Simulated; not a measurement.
**Ga(H2S)F3 (F₃GaH₂S): reading failed and doubtful runs**

2 inputs were typed for Ga(H2S)F3 (F₃GaH₂S). Each is run as it stands; the log then has to tell whether the result can be used.

Program: an electronic-structure code, Gaussian basis. Level of theory: the settings change from run to run. These are calculated values, not measurements.

**1. The relaxed structure**

An earlier PBE-D4/def2-SVP relaxation fixed the geometry.

7 atoms, charge 0, spin multiplicity 1.

Atoms are counted from 1 here; the program's logs count them from 0.

Bond lengths: Ga1–S2 2.546 Å, Ga1–F5 1.764 Å, Ga1–F6 1.770 Å, Ga1–F7 1.764 Å, S2–H3 1.366 Å, S2–H4 1.366 Å. Angles: S2–Ga1–F5 100.5°, S2–Ga1–F6 95.1°, S2–Ga1–F7 100.3°, F5–Ga1–F6 117.0°, F5–Ga1–F7 119.3°, F6–Ga1–F7 117.0°, Ga1–S2–H3 91.0°, Ga1–S2–H4 91.2°, H3–S2–H4 91.8°.

**2. Try 1**

Contents of in.yaml:

```yaml
crystal:
  periodic: [true, true, true]
  atoms:
    - {symbol: Ga, position_ang: [0.142338, -0.238161, -0.987198]}
    - {symbol: S, position_ang: [0.161545, -0.251091, 1.558578]}
    - {symbol: H, position_ang: [0.496090, 1.072674, 1.585713]}
    - {symbol: H, position_ang: [-1.171595, 0.041909, 1.598559]}
    - {symbol: F, position_ang: [1.874187, -0.205214, -1.320964]}
    - {symbol: F, position_ang: [-0.732091, 1.294234, -1.131415]}
    - {symbol: F, position_ang: [-0.770464, -1.714361, -1.303274]}
basis:
  gaussian: {orbitals: x2c-TZVPPall}
magnetization: {spin_polarized: true, initial_magnetization: 2}
hamiltonian: {xc: {name: BHLYP}, dispersion: d4}
scf: {lower_state_search: off}
```

Command:

```
dft run in.yaml --threads 4 --pin off --events-out ev --progress --plain --max-ram 3916MiB
```

The program printed:

```text
Error: YAML parse error: error: line 2 column 3: crystal: missing field `lattice` (a structure is typed as `lattice` and `atoms`, a molecule's as `atoms` in Å alone, or read from a run's directory, `checkpoint`)
 --> <input>:2:3
  |
1 | crystal:
2 |   periodic: [true, true, true]
  |   ^ crystal: missing field `lattice` (a structure is typed as `lattice` and `atoms`, a molecule's as `atoms` in Å alone, or read from a run's directory, `checkpoint`)
3 |   atoms:
4 |     - {symbol: Ga, position_ang: [0.142338, -0.238161, -0.987198]}
  |
```

Wall time 0.05 s (4 threads of Arm Neoverse V2, shared host).

**Diagnosis.** The program refused the input. The molecule is marked periodic without a cell. It also asks for charge 0 and multiplicity 3, another species or state than the molecule above. Cure: set periodic to false, or give a lattice, and set charge and spin to those of the species named.

**3. Try 2**

Contents of in.yaml:

```yaml
crystal:
  periodic: [false, false, false]
  atoms:
    - {symbol: Ga, position_ang: [0.085403, -0.142897, -0.691038]}
    - {symbol: S, position_ang: [0.096927, -0.150654, 1.091005]}
    - {symbol: H, position_ang: [0.347263, 0.750872, 0.951428]}
    - {symbol: H, position_ang: [-0.702957, 0.025145, 0.959136]}
    - {symbol: F, position_ang: [1.124512, -0.143650, -0.792578]}
    - {symbol: F, position_ang: [-0.512464, 0.905964, -0.678849]}
    - {symbol: F, position_ang: [-0.462278, -1.028616, -0.781965]}
basis:
  gaussian: {orbitals: cc-pVTZ, fitting: {mean_field: def2-universal-jkfit}}
hamiltonian: {xc: {name: revPBE}}
```

Same command.

The program printed:

```text
Functional definition: revPBE
  name "revPBE"
  cite "Zhang & Yang, Phys. Rev. Lett. 80, 890 (1998) doi:10.1103/PhysRevLett.80.890"
  cite "Perdew, Burke & Ernzerhof, Phys. Rev. Lett. 77, 3865 (1996) doi:10.1103/PhysRevLett.77.3865"
  parameter kappa = 1.245
  parameter beta = 0.06672455060314922
  exchange = pbe_x(kappa = kappa, mu = beta*pi^2/3)
  correlation = pbe_c(beta = beta)
661 factors; integrals over basis functions are off by at most 8.5e-1 eV
mean field evaluation 1: about -71269.3530 eV, gradient 1.2e2 eV
mean field evaluation 2: about -71138.4126 eV, gradient 2.9e2 eV
mean field evaluation 4: about -71287.4006 eV, gradient 1.2e1 eV
mean field evaluation 8: about -71287.6859 eV, gradient 1.2e-1 eV
mean field evaluation 16: about -71287.6917 eV, gradient 1.1e-4 eV
mean field -71287.69173943 eV, -2619.7743508909 hartree, gradient 8.4e-5 eV, S^2 0.000000; 0 other end points of the search recorded, 0 dependent functions left out
reference -71287.69178710 eV, -2619.7743526430 hartree; 38, 38 occupied and 157, 157 virtual orbitals, 661 factors
Total energy: -71287.69178710 eV, -2619.7743526430 hartree
```

Run time: 1.9 s. Hardware: 4 threads of Arm Neoverse V2, shared host.

**Diagnosis.** It ended without an error, which proves nothing about the input. The geometry is squeezed well below its size. The shortest distance is 0.83 Å (S2–H4), against 1.37 Å in the relaxed molecule. Its energy is no property of the relaxed molecule. Fix: use the relaxed coordinates.

**4. How the tries ended**

```csv
try,level,ended,cause,time
1,BHLYP/x2c-TZVPPall,refused,the molecule is marked periodic without a cell,0.05 s
2,revPBE/cc-pVTZ,converged,the geometry is squeezed well below its size,1.9 s
```

1 refused, 1 converged. A refusal costs next to no computing time. The dangerous case is the input that converges on a wrong geometry, charge, spin, basis or grid: often only a look at the input shows it.
